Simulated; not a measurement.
Debugging a test of the smearing width of Ag, space group Im-3m (the DFT code, driven from Python).

`ag_smear.py`
```python
import logging
import sys

import dft as az
import pandas as pd

logging.basicConfig(stream=sys.stdout, format='%(levelname)s:%(name)s:%(message)s')
logger = logging.getLogger('calc')
logger.setLevel(logging.INFO)

lattice = az.Lattice(
    (-1.65565, 1.65565, 1.65565),
    (1.65565, -1.65565, 1.65565),
    (1.65565, 1.65565, -1.65565),
)
sites = [
    ('Ag', (0.0, 0.0, 0.0)),
]
system = az.Crystal(lattice=lattice)
for symbol, position in sites:
    system = system.atom(symbol, position)

calc = (
    system.calculation()
    .functional('pbesol', dispersion='d3bjatm')
    .basis(19 * az.Ha)
    .kpoints(spacing=0.2)
)

rows = []
for value in [0.5, 0.3, 0.2, 0.1]:
    summary = calc.occupations('methfessel_paxton', width=value).run(threads=1).report
    rows.append((value, summary['free_energy_ev'] / len(summary['lattice']['sites']), summary['n_iterations'], summary['n_kpoints']))

table = pd.DataFrame(rows, columns=['width (eV)', 'F/atom (eV)', 'iterations', 'k-points'])
print(table.round(5).to_string(index=False))

for row in rows[:-1]:
    shift = 1000 * (row[1] - rows[-1][1])
    logger.info(f'{row[0]}: {shift:+.2f} meV/atom' + ('  (within 5 meV)' if abs(shift) < 5 else ''))
```

`python ag_smear.py` gives:
```text
Traceback (most recent call last):
  File "ag_smear.py", line 11, in <module>
    lattice = az.Lattice(
        (-1.65565, 1.65565, 1.65565),
        (1.65565, -1.65565, 1.65565),
        (1.65565, 1.65565, -1.65565),
    )
TypeError: Lattice.__init__() takes 1 positional argument but 4 were given
```

Why does it end like this?

The fault: a lattice is made by Lattice.of, not by the class itself. The change:

The script, `ag_smear.py`:
```python
import logging
import sys

import dft as az
import pandas as pd

logging.basicConfig(stream=sys.stdout, format='%(levelname)s:%(name)s:%(message)s')
logger = logging.getLogger('calc')
logger.setLevel(logging.INFO)

lattice = az.Lattice.of(
    (-1.65565, 1.65565, 1.65565),
    (1.65565, -1.65565, 1.65565),
    (1.65565, 1.65565, -1.65565),
)
sites = [
    ('Ag', (0.0, 0.0, 0.0)),
]
system = az.Crystal(lattice=lattice)
for symbol, position in sites:
    system = system.atom(symbol, position)

calc = (
    system.calculation()
    .functional('pbesol', dispersion='d3bjatm')
    .basis(19 * az.Ha)
    .kpoints(spacing=0.2)
)

rows = []
for value in [0.5, 0.3, 0.2, 0.1]:
    summary = calc.occupations('methfessel_paxton', width=value).run(threads=1).report
    rows.append((value, summary['free_energy_ev'] / len(summary['lattice']['sites']), summary['n_iterations'], summary['n_kpoints']))

table = pd.DataFrame(rows, columns=['width (eV)', 'F/atom (eV)', 'iterations', 'k-points'])
print(table.round(5).to_string(index=False))

for row in rows[:-1]:
    shift = 1000 * (row[1] - rows[-1][1])
    logger.info(f'{row[0]}: {shift:+.2f} meV/atom' + ('  (within 5 meV)' if abs(shift) < 5 else ''))
```

With that change:

```console
$ python ag_smear.py
 width (eV)  F/atom (eV)  iterations  k-points
        0.5  -7522.62987           6       104
        0.3  -7522.62626           6       104
        0.2  -7522.62492           5       104
        0.1  -7522.62468           5       104
INFO:calc:0.5: -5.18 meV/atom
INFO:calc:0.3: -1.57 meV/atom  (within 5 meV)
INFO:calc:0.2: -0.24 meV/atom  (within 5 meV)
```

Reading the output:
- Dispersion corrections can be off by several per cent in the lattices of metals, and by several GPa in the pressure at a fixed cell.
- The narrowest width needs the finest mesh, so the last row is no converged reference.
- This isn't the structure that Ag takes at ambient conditions.
- The whole script took 7 s on 1 thread of Arm Neoverse V1 (shared host), peak memory 0.4 GiB.
